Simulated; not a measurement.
# Hf: response to strain

Aim: deform Hf (zz strain of -2 %) and compute stress, forces and field gradients with LAPW, PAW and all-electron datasets made for the crystal.

Computed with an electronic-structure code (DFT PBEsol, scalar-relativistic, unless a step's input says otherwise).

**1. Starting point**

It takes space group Fm-3m (No. 225, cubic). Conventional cell: a = 4.440 Å, b = 4.440 Å, c = 4.440 Å, α = 90.00°, β = 90.00°, γ = 90.00°. Hf (site symmetry m-3m) has 12 Hf at 3.14 Å as nearest neighbours.

Coordinates:

```cif
data_structure
_symmetry_space_group_name_H-M 'Fm-3m'
_symmetry_Int_Tables_number 225
_cell_length_a 4.4400
_cell_length_b 4.4400
_cell_length_c 4.4400
_cell_angle_alpha 90.000
_cell_angle_beta 90.000
_cell_angle_gamma 90.000
_cell_volume 87.53
loop_
_atom_site_label
_atom_site_type_symbol
_atom_site_symmetry_multiplicity
_atom_site_Wyckoff_symbol
_atom_site_fract_x
_atom_site_fract_y
_atom_site_fract_z
_atom_site_occupancy
Hf1 Hf 4 a 0.00000 0.00000 0.00000 1
```

The file gives the conventional cell by its symmetry; the runs use the cell typed in the input.

**2. The deformed structure**

Space group Fm-3m before, I4/mmm after.

**3. All-electron LAPW**

The input, input.yaml:

```yaml
crystal:
  lattice:
    - [0.0, 2.22, 2.1756]
    - [2.22, 0.0, 2.1756]
    - [2.22, 2.22, 0.0]
  atoms:
    - { symbol: Hf, position: [0.0, 0.0, 0.0] }
kpoints:
  mp_grid: { grid: [16, 16, 16] }
  band_path:
    path:
      - [0.0, 0.0, 0.0]
      - [0.0, 0.5, 0.5]
      - [0.25, 0.75, 0.5]
      - [0.0, 0.5, 0.0]
      - [0.0, 0.0, 0.0]
      - [0.5, 0.5, 0.0]
      - [0.3801541025, 0.6198458975, 0.0]
      - [-0.3801541025, 0.3801541025, 0.0]
      - [0.0, 0.0, 0.0]
    npoints: 5
scf:
  occupations: { method: fermi_dirac, width: 0.03 }
hamiltonian:
  xc: pbesol
  pseudopotentials: { kind: all_electron, lapw: { basis_error: 0.00025 } }
output:
  forces: true
  stress: true
  eigenvalues: true
```

On the command line:

```
> dft run input.yaml --threads 1 --pin off --max-ram 3072MiB --backend cpu --events-out ev --progress --plain --runs-dir out
```

Standard output, shortened:

```text
LAPW: plane waves up to 8.145 Å⁻¹, error target 2.5e-4 eV per atom; small_component_spin mean_spin; Hf in spheres of 1.554 Å, 36 of its electrons in bands, Dirac shells []
[...]
Pseudopotentials: kind: all_electron
Pseudopotential: Hf, LAPW, valence charge 36, Koelling and Harmon's equation, gaussian nucleus
Functional definition: PBEsol
[...]
Crystal: 1 atoms, lattice volume = 21.444 Å³
Basis set: ecut = 252.76042662547079 eV, 181 PW (Γ), exchange–correlation at level 2
Bands: 22, of which v1, the nominal top of the filled ones, is band 18 counted from 1 (17 counted from 0)
Symmetry: 16 space group operations
Space group: I4/mmm (ITA 139), of the structure as read, at distance tolerance 2.8e-5 Å
k-points: 349 of 4096
[...]
SCF iter   1: F=—  HF=-410126.972195 eV  |F-HF|=—  |Δ(HF+E_count)|=         —  Δρ=1.88e-2  dr2=5.35e-2  ethr=1.48e-4  ⟨swp⟩=2.9  Hψ=49074  notcnv=0
[...]
the basis was enlarged: its passes take 354.8 KiB over the memory plan, 1 of 1 planned eigensolver slots
[...]
SCF iter   8: F=-410126.862430 eV  HF=-410126.862430 eV  |F-HF|=1.09e-8  |Δ(HF+E_count)|=   1.03e-7  Δρ=9.61e-6  dr2=1.87e-8  ethr=2.48e-9  ⟨swp⟩=2.0  Hψ=23089  notcnv=0
[...]
NSCF: frozen V_eff on 41 k-points
SCF converged after 8 iterations
Free energy (F): -410126.862430 eV
[...]
E sigma→0 (E₀):  -410126.859937 eV
Entropy (-TS):   -0.004986 eV (-4.986 meV/atom)
Fermi energy:    20.834492 eV
[...]
--- Forces (eV/Å), atoms counted from 1 ---
  atom   1  Hf    -0.00000000    -0.00000000     0.00000000
[...]
--- Stress (GPa, compression-positive) ---
        0.372753       0.000000       0.000000
        0.000000       0.372753       0.000000
        0.000000       0.000000       0.865373
  P = ⅓ Tr σ = 0.5370 GPa (5.370 kbar)
--- Band table (eV; the first three rows and the last of 349) ---
  k-point 0: bands = ["-179.9825", "-179.9800", "-179.9698", "-179.9698", "-179.9673", "-40.7492", "-8.9763", "-8.9758", "-8.9758", "9.2803", "9.3062", "9.3062", "9.3084", "9.3890", "9.3890", "9.3904", "13.4866", "22.1532", "22.1532", "22.3923", "24.9889", "25.3379"]
[...]
```

It took 31 s on 1 thread of Intel Xeon 6975P-C (Granite Rapids), shared host; peak memory 0.69 GiB.

This run gives: pressure 0.54 GPa; no gap.

**4. Frozen-core PAW**

The input, input.yaml:

```yaml
crystal:
  lattice:
    - [0.0, 2.22, 2.1756]
    - [2.22, 0.0, 2.1756]
    - [2.22, 2.22, 0.0]
  atoms:
    - { symbol: Hf, position: [0.0, 0.0, 0.0] }
kpoints:
  mp_grid: { grid: [16, 16, 16] }
scf:
  occupations: { method: fermi_dirac, width: 0.03 }
hamiltonian:
  xc: pbesol
  pseudopotentials: { kind: paw }
output:
  forces: true
  stress: true
  eigenvalues: true
  efg: { contact_densities: true }
```

On the command line:

```
> dft run input.yaml --threads 1 --pin off --max-ram 3072MiB --backend cpu --events-out ev --progress --plain --runs-dir out
```

Standard output, shortened:

```text
Hf: output.efg is read without spin–orbit coupling, which moves field gradients at and beside such atoms by some per cent and up to a factor of two; PAW files take it under magnetization.noncollinear and magnetization.spin_orbit
[...]
Pseudopotentials: kind: paw
Pseudopotential: Hf, paw, valence charge 26, recommended cutoff 420 eV (normal)
Functional definition: PBEsol
[...]
Crystal: 1 atoms, lattice volume = 21.444 Å³
Basis set: ecut = 420 eV, 411 PW (Γ), exchange–correlation on 48×48×48 points (8 copies of the dense FFT grid, shifted against one another)
Bands: 17, of which v1, the nominal top of the filled ones, is band 13 counted from 1 (12 counted from 0)
Symmetry: 16 space group operations
Space group: I4/mmm (ITA 139), of the structure as read, at distance tolerance 2.8e-5 Å
k-points: 349 of 4096
[...]
SCF converged after 6 iterations
Free energy (F): -15597.956053 eV
[...]
E sigma→0 (E₀):  -15597.953562 eV
Entropy (-TS):   -0.004982 eV (-4.982 meV/atom)
Fermi energy:    20.500563 eV
[...]
--- Forces (eV/Å), atoms counted from 1 ---
  atom   1  Hf    -0.00000000     0.00000000     0.00000000
[...]
--- Stress (GPa, compression-positive) ---
        0.340773       0.000000       0.000000
        0.000000       0.340773       0.000000
        0.000000       0.000000       0.833934
  P = ⅓ Tr σ = 0.5052 GPa (5.052 kbar)
--- PAW observables at the nuclei: V_zz in 10²¹ V/m², potentials from the cell's mean, atoms counted from 1 ---
  atom   1  Hf V_zz =    +1.891726   η = 0.0000   by run symmetry: allowed
            electrostatic potential = -14184.572520 V   contact ρ = 7519152.730157 e/Å³
--- Band table (eV; the first three rows and the last of 349) ---
  k-point 0: bands = ["-41.0791", "-9.3095", "-9.3088", "-9.3088", "8.9529", "8.9787", "8.9787", "8.9808", "9.0617", "9.0617", "9.0630", "13.1536", "21.8200", "21.8200", "22.0593", "24.6555", "25.0043"]
[...]
```

It took 5.1 s on 1 thread of Intel Xeon 6975P-C (Granite Rapids), shared host; peak memory 0.48 GiB.

In short: pressure 0.51 GPa; no gap; Vzz Hf 1.89 (η = 0.00) (10²¹ V/m²).

**5. All-electron PAW on datasets made for the crystal**

Changes to input.yaml since step 4:

```diff
@@ -13,3 +13,3 @@
   xc: pbesol
-  pseudopotentials: { kind: paw }
+  pseudopotentials: { kind: all_electron, datasets: crystal }
 output:
```

On the command line:

```
> dft run input.yaml --threads 1 --pin off --max-ram 3072MiB --backend cpu --events-out ev --progress --plain --runs-dir out
```

Standard output, shortened:

```text
[...]
band count auto-derived: 18 (N_el = 26.0; filled up to band 13; 17 by the electrons, moments and atoms)
Hf: output.efg is read without spin–orbit coupling, which moves field gradients at and beside such atoms by some per cent and up to a factor of two; PAW files take it under magnetization.noncollinear and magnetization.spin_orbit
[...]
Pseudopotentials: kind: all_electron
Pseudopotential: Hf, paw, valence charge 26, recommended cutoff 400 eV (normal), Koelling and Harmon's equation, gaussian nucleus
Functional definition: PBEsol
[...]
Crystal: 1 atoms, lattice volume = 21.444 Å³
Basis set: ecut = 400 eV, 387 PW (Γ), exchange–correlation on 48×48×48 points (8 copies of the dense FFT grid, shifted against one another)
Bands: 18, of which v1, the nominal top of the filled ones, is band 13 counted from 1 (12 counted from 0)
Symmetry: 16 space group operations
[...]
Fermi energy:    20.834477 eV
[...]
  The terms above E_closure are by the made datasets' own strengths, without shells solved beside the bands.
--- Forces (eV/Å), atoms counted from 1 ---
  atom   1  Hf    -0.00000000     0.00000000     0.00000000
[...]
--- Stress (GPa, compression-positive) ---
        0.372422       0.000000       0.000000
        0.000000       0.372422       0.000000
        0.000000       0.000000       0.864962
  P = ⅓ Tr σ = 0.5366 GPa (5.366 kbar)
--- PAW observables at the nuclei: V_zz in 10²¹ V/m², potentials from the cell's mean, atoms counted from 1 ---
  atom   1  Hf V_zz =    +1.891563   η = 0.0000   by run symmetry: allowed
            electrostatic potential = -14181.885568 V   contact ρ = 7515640.167808 e/Å³
--- Band table (eV; the first three rows and the last of 349) ---
  k-point 0: bands = ["-40.7492", "-8.9762", "-8.9758", "-8.9758", "9.2801", "9.3064", "9.3064", "9.3087", "9.3891", "9.3891", "9.3905", "13.4866", "22.1532", "22.1532", "22.3923", "24.9890"]
[...]
```

Run time: 21 s. Hardware: 1 thread of Intel Xeon 6975P-C (Granite Rapids), shared host; peak memory 0.77 GiB.

In short: pressure 0.54 GPa; no gap; Vzz Hf 1.89 (η = 0.00) (10²¹ V/m²).

**6. Stress and forces compared**

Stress (GPa, compression positive):

```tsv
method	xx	yy	zz	yz	xz	xy
LAPW	0.37	0.37	0.87	0.00	0.00	0.00
PAW	0.34	0.34	0.83	0.00	0.00	0.00
crystal datasets	0.37	0.37	0.86	0.00	0.00	0.00
```

```
          method  pressure (GPa)  Vzz Hf (10²¹ V/m²)  SCF cycles, all passes
            LAPW            0.54                   –                       8
             PAW            0.51                1.89                       6
crystal datasets            0.54                1.89                       9
```

**7. What came out**

| quantity | value |
| --- | --- |
| pressure | LAPW 0.54, PAW 0.51, crystal datasets 0.54 GPa |
| largest shear or deviatoric stress (LAPW) | 0.33 GPa |

The largest part of the stress beyond the pressure is 0.33 GPa in size, in the zz component. No run of the undeformed cell stands beside it, so the pressure holds what the given cell had before the change. PAW: stress within 0.03 GPa of LAPW. Crystal datasets: stress within 0.01 GPa of LAPW. Spin-orbit coupling is left out, though the cell holds Hf; in elements this heavy it can shift bands and gaps by tenths of an eV.
